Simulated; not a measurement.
# MgSc: a listed cell, distorted in several ways

A set of self-consistent runs on MgSc under random distortions, further strains and shifts, distortions that keep the symmetry, other functionals, to map its energy surface near the listed cell.

Computed with an electronic-structure code (DFT PBE, scalar-relativistic, plane waves, PAW, unless a step's input says otherwise).

### Step 1. The starting structure

The structure is cubic, space group Pm-3m (No. 221). The conventional cell has a = 3.596 Å, b = 3.596 Å, c = 3.596 Å, α = 90.00°, β = 90.00°, γ = 90.00°. Around Mg (site symmetry m-3m) lie 8 Sc at 3.11 Å. Sc (site symmetry m-3m) has 8 Mg at 3.11 Å as nearest neighbours.

As a file:

```xyz
2
Lattice="3.5965 0.0000 0.0000 0.0000 3.5965 0.0000 0.0000 0.0000 3.5965" Properties=species:S:1:pos:R:3 pbc="T T T"
Mg    3.5965    3.5965    3.5965
Sc    1.7982    1.7982    1.7982
```

The structure comes from the Materials Project (structure only).

### Step 2. A change within a subgroup

What differs from the listed cell: strain xx, yy, zz, yz, xz, xy = +2.4, +2.4, +2.4, -2.0, -2.0, -2.0 %; atoms moved by 0.03 Å root mean square, at most 0.03 Å.

input.yaml

```yaml
crystal:
  lattice:
    - [3.6816871344, -0.0719290248, -0.0719290248]
    - [-0.0719290248, 3.6816871344, -0.0719290248]
    - [-0.0719290248, -0.0719290248, 3.6816871344]
  atoms:
    - { symbol: Mg, position: [-0.0048159997, -0.0048159997, -0.0048159997] }
    - { symbol: Sc, position: [0.5048159997, 0.5048159997, 0.5048159997] }
basis:
  ecutwfc: 420
kpoints:
  mp_grid: { grid: [12, 12, 12] }
hamiltonian:
  xc: pbe
scf:
  occupations: { method: gaussian, width: 0.1 }
output:
  forces: true
  stress: true
  eigenvalues: true
```

Output, cut to the lines that bear on the results:

```text
Warning: RAYON_NUM_THREADS=1 ignored (pool sized by the plan → 1); use --threads N
[...]
Pseudopotentials: kind: paw
Pseudopotential: Mg, paw, valence charge 10, recommended cutoff 420 eV (normal), Mg.paw
Pseudopotential: Sc, paw, valence charge 11, recommended cutoff 420 eV (normal), Sc.paw
Functional definition: PBE
[...]
Crystal: 2 atoms, lattice volume = 49.847 Å³
Basis set: ecut = 420 eV, 973 PW (Γ), exchange–correlation on 50×50×50 points (8 copies of the dense FFT grid, shifted against one another)
Bands: 15, of which v1, the nominal top of the filled ones, is band 11 counted from 1 (10 counted from 0)
Symmetry: 6 space group operations
Space group: R3m (ITA 160), of the structure as read, at distance tolerance 3.7e-5 Å
k-points: 189 of 1728 (time reversal used)
[...]
SCF iter   1: F=—  HF=-4059.623221 eV  |F-HF|=—  |Δ(HF+E_count)|=         —  Δρ=1.65e-3  dr2=1.87e-3  ethr=1.77e-3  ⟨swp⟩=5.0  Hψ=12565  notcnv=0
[...]
SCF iter   6: F=-4059.622345 eV  HF=-4059.622345 eV  |F-HF|=7.38e-8  |Δ(HF+E_count)|=   1.68e-7  Δρ=1.05e-5  dr2=7.95e-8  ethr=4.76e-10  ⟨swp⟩=3.2  Hψ=10557  notcnv=0
[...]
SCF converged after 6 iterations
Free energy (F): -4059.622345 eV
[...]
E sigma→0 (E₀):  -4059.615415 eV
Entropy (-TS):   -0.013860 eV (-6.930 meV/atom)
Fermi energy:    6.942242 eV
[...]
--- Forces (eV/Å), atoms counted from 1 ---
  atom   1  Mg     0.14299423     0.14299423     0.14299423
  atom   2  Sc    -0.14299383    -0.14299383    -0.14299383
[...]
--- Stress (GPa, compression-positive) ---
       -2.762549       1.991032       1.991032
        1.991032      -2.762549       1.991032
        1.991032       1.991032      -2.762549
  P = ⅓ Tr σ = -2.7625 GPa (-27.625 kbar)
--- Band table (eV; the first three rows and the last of 189) ---
  k-point 0: bands = ["-68.2340", "-43.0690", "-34.9979", "-34.9802", "-34.9802", "-21.6505", "-21.6430", "-21.6430", "1.1672", "6.8648", "6.8648", "9.0046", "9.1417", "9.1417", "11.6854"]
[...]
```

Wall time 10 s (1 thread of an Arm CPU, shared host); peak memory 0.42 GiB.

Sizes of the forces (eV/Å): Mg1 0.25, Sc2 0.25.

### Step 3. A distortion that keeps the symmetry

What differs from the listed cell: strain xx, yy, zz, yz, xz, xy = +4.6, +4.6, +4.6, +0.0, +0.0, +0.0 %.

input.yaml

```yaml
crystal:
  lattice:
    - [3.7614204584, 0.0, 0.0]
    - [0.0, 3.7614204584, 0.0]
    - [0.0, 0.0, 3.7614204584]
  atoms:
    - { symbol: Mg, position: [0.0, 0.0, 0.0] }
    - { symbol: Sc, position: [0.5, 0.5, 0.5] }
basis:
  ecutwfc: 420
kpoints:
  mp_grid: { grid: [12, 12, 12] }
hamiltonian:
  xc: pbe
scf:
  occupations: { method: gaussian, width: 0.1 }
output:
  forces: true
  stress: true
  eigenvalues: true
```

Output, cut to the lines that bear on the results:

```text
Warning: RAYON_NUM_THREADS=1 ignored (pool sized by the plan → 1); use --threads N
[...]
Pseudopotentials: kind: paw
Pseudopotential: Mg, paw, valence charge 10, recommended cutoff 420 eV (normal), Mg.paw
Pseudopotential: Sc, paw, valence charge 11, recommended cutoff 420 eV (normal), Sc.paw
Functional definition: PBE
[...]
Crystal: 2 atoms, lattice volume = 53.218 Å³
Basis set: ecut = 420 eV, 1021 PW (Γ), exchange–correlation on 54×54×54 points (8 copies of the dense FFT grid, shifted against one another)
Bands: 15, of which v1, the nominal top of the filled ones, is band 11 counted from 1 (10 counted from 0)
Symmetry: 48 space group operations
Space group: Pm-3m (ITA 221), of the structure as read, at distance tolerance 3.8e-5 Å
k-points: 84 of 1728
[...]
SCF iter   1: F=—  HF=-4059.579512 eV  |F-HF|=—  |Δ(HF+E_count)|=         —  Δρ=1.28e-3  dr2=1.44e-3  ethr=1.77e-3  ⟨swp⟩=4.9  Hψ=5573  notcnv=0
[...]
the search or the solves at the SCF's close seem to have found levels that the self-consistency loop had missed (the run counts 2). By its estimate they hold under 1e-12 electrons; where the run keeps them, the occupations were computed again with them
[...]
SCF converged after 6 iterations
Free energy (F): -4059.578655 eV
[...]
E sigma→0 (E₀):  -4059.571283 eV
Entropy (-TS):   -0.014745 eV (-7.372 meV/atom)
Fermi energy:    6.357366 eV
[...]
--- Forces (eV/Å), atoms counted from 1 ---
  atom   1  Mg    -0.00000000     0.00000000     0.00000000
  atom   2  Sc     0.00000000     0.00000000     0.00000000
[...]
--- Stress (GPa, compression-positive) ---
       -5.116951       0.000000       0.000000
        0.000000      -5.116951       0.000000
        0.000000       0.000000      -5.116951
  P = ⅓ Tr σ = -5.1170 GPa (-51.170 kbar)
--- Band table (eV; the first three rows and the last of 84) ---
  k-point 0: bands = ["-68.9479", "-43.8333", "-35.7001", "-35.7001", "-35.7001", "-22.4050", "-22.4050", "-22.4050", "0.7715", "6.3068", "6.3068", "8.3460", "8.3460", "8.3460", "10.9287"]
[...]
```

Wall time 3.8 s (1 thread of an Arm CPU, shared host); peak memory 0.34 GiB.

### Step 4. Another functional, on a distorted cell: PBEsol

Against the listed cell: strain xx, yy, zz, yz, xz, xy = +0.2, +0.2, +0.2, +0.0, +0.0, +0.0 %.

input.yaml: that of step 3 with these lines changed.

```diff
@@ -2,5 +2,5 @@
   lattice:
-    - [3.7614204584, 0.0, 0.0]
-    - [0.0, 3.7614204584, 0.0]
-    - [0.0, 0.0, 3.7614204584]
+    - [3.6048309714, 0.0, 0.0]
+    - [0.0, 3.6048309714, 0.0]
+    - [0.0, 0.0, 3.6048309714]
   atoms:
@@ -13,3 +13,3 @@
 hamiltonian:
-  xc: pbe
+  xc: pbesol
 scf:
```

Output, cut to the lines that bear on the results:

```text
Warning: RAYON_NUM_THREADS=1 ignored (pool sized by the plan → 1); use --threads N
[...]
Pseudopotentials: kind: paw
Pseudopotential: Mg, paw, valence charge 10, recommended cutoff 420 eV (normal), Mg.paw
Pseudopotential: Sc, paw, valence charge 11, recommended cutoff 420 eV (normal), Sc.paw
Functional definition: PBEsol
[...]
Crystal: 2 atoms, lattice volume = 46.844 Å³
Basis set: ecut = 420 eV, 925 PW (Γ), exchange–correlation on 50×50×50 points (8 copies of the dense FFT grid, shifted against one another)
Bands: 15, of which v1, the nominal top of the filled ones, is band 11 counted from 1 (10 counted from 0)
Symmetry: 48 space group operations
Space group: Pm-3m (ITA 221), of the structure as read, at distance tolerance 3.6e-5 Å
k-points: 84 of 1728
[...]
SCF iter   1: F=—  HF=-4023.483679 eV  |F-HF|=—  |Δ(HF+E_count)|=         —  Δρ=4.00e-3  dr2=7.95e-3  ethr=1.77e-3  ⟨swp⟩=4.9  Hψ=5533  notcnv=0
[...]
SCF iter   6: F=-4023.480099 eV  HF=-4023.480099 eV  |F-HF|=2.69e-9  |Δ(HF+E_count)|=   1.41e-8  Δρ=2.49e-6  dr2=4.30e-9  ethr=3.95e-10  ⟨swp⟩=3.2  Hψ=4497  notcnv=0
[...]
SCF converged after 6 iterations
Free energy (F): -4023.480099 eV
[...]
E sigma→0 (E₀):  -4023.473177 eV
Entropy (-TS):   -0.013845 eV (-6.922 meV/atom)
Fermi energy:    7.422671 eV
[...]
--- Forces (eV/Å), atoms counted from 1 ---
  atom   1  Mg    -0.00000000     0.00000000    -0.00000000
  atom   2  Sc     0.00000000    -0.00000000    -0.00000000
[...]
--- Stress (GPa, compression-positive) ---
       -1.697503      -0.000000       0.000000
       -0.000000      -1.697503       0.000000
        0.000000       0.000000      -1.697503
  P = ⅓ Tr σ = -1.6975 GPa (-16.975 kbar)
--- Band table (eV; the first three rows and the last of 84) ---
  k-point 0: bands = ["-67.2289", "-42.1949", "-34.1701", "-34.1701", "-34.1701", "-20.8642", "-20.8642", "-20.8642", "1.4938", "7.3149", "7.3149", "9.7871", "9.7871", "9.7871", "12.5631"]
[...]
```

Run time: 2.8 s. Hardware: 1 thread of an Arm CPU, shared host; peak memory 0.33 GiB.

### Step 5. Another functional, on a distorted cell: r2SCAN

The change: strain xx, yy, zz, yz, xz, xy = +4.3, +4.3, +4.3, +0.0, +0.0, +0.0 %.

input.yaml

```yaml
crystal:
  lattice:
    - [3.75171004, 0.0, 0.0]
    - [0.0, 3.75171004, 0.0]
    - [0.0, 0.0, 3.75171004]
  atoms:
    - { symbol: Mg, position: [0.0, 0.0, 0.0] }
    - { symbol: Sc, position: [0.5, 0.5, 0.5] }
basis:
  ecutwfc: 500
kpoints:
  mp_grid: { grid: [12, 12, 12] }
hamiltonian:
  xc: r2scan
scf:
  occupations: { method: gaussian, width: 0.1 }
output:
  forces: true
  stress: true
  eigenvalues: true
```

Output, cut to the lines that bear on the results:

```text
Warning: RAYON_NUM_THREADS=1 ignored (pool sized by the plan → 1); use --threads N
[...]
Pseudopotentials: kind: paw
Pseudopotential: Mg, paw, valence charge 10, recommended cutoff 500 eV (meta_gga), Mg.paw
Pseudopotential: Sc, paw, valence charge 11, recommended cutoff 500 eV (meta_gga), Sc.paw
Functional definition: r2SCAN
[...]
Crystal: 2 atoms, lattice volume = 52.807 Å³
Basis set: ecut = 500 eV, 1357 PW (Γ), exchange–correlation on 120×120×120 points (64 copies of the dense FFT grid, shifted against one another)
Bands: 15, of which v1, the nominal top of the filled ones, is band 11 counted from 1 (10 counted from 0)
Symmetry: 48 space group operations
Space group: Pm-3m (ITA 221), of the structure as read, at distance tolerance 3.8e-5 Å
k-points: 84 of 1728
[...]
SCF iter   1: F=—  HF=-4066.998460 eV  |F-HF|=—  |Δ(HF+E_count)|=         —  Δρ=1.20e-2  dr2=1.04e-1  dr2_τ=1.77e-3  ethr=1.77e-3  ⟨swp⟩=4.7  Hψ=5540  notcnv=0
[...]
SCF iter   6: F=-4066.987649 eV  HF=-4066.987649 eV  |F-HF|=7.28e-9  |Δ(HF+E_count)|=   1.15e-6  Δρ=9.21e-6  dr2=3.01e-8  dr2_τ=2.91e-9  ethr=4.76e-10  ⟨swp⟩=6.5  Hψ=6013  notcnv=0
[...]
SCF converged after 6 iterations
Free energy (F): -4066.987649 eV
[...]
E sigma→0 (E₀):  -4066.981114 eV
Entropy (-TS):   -0.013071 eV (-6.536 meV/atom)
Fermi energy:    6.447621 eV
[...]
--- Forces (eV/Å), atoms counted from 1 ---
  atom   1  Mg    -0.00000000     0.00000000    -0.00000000
  atom   2  Sc     0.00000000     0.00000000     0.00000000
[...]
--- Stress (GPa, compression-positive) ---
       -5.182191       0.000000       0.000000
        0.000000      -5.182191       0.000000
       -0.000000       0.000000      -5.182191
  P = ⅓ Tr σ = -5.1822 GPa (-51.822 kbar)
--- Band table (eV; the first three rows and the last of 84) ---
  k-point 0: bands = ["-71.7536", "-45.9644", "-36.8500", "-36.8500", "-36.8500", "-23.5388", "-23.5388", "-23.5388", "0.4414", "6.4256", "6.4256", "8.6544", "8.6544", "8.6544", "11.2919"]
[...]
```

It took 7.5 s on 1 thread of an Arm CPU, shared host; peak memory 0.47 GiB.

(Continued in part 2 of 2.)
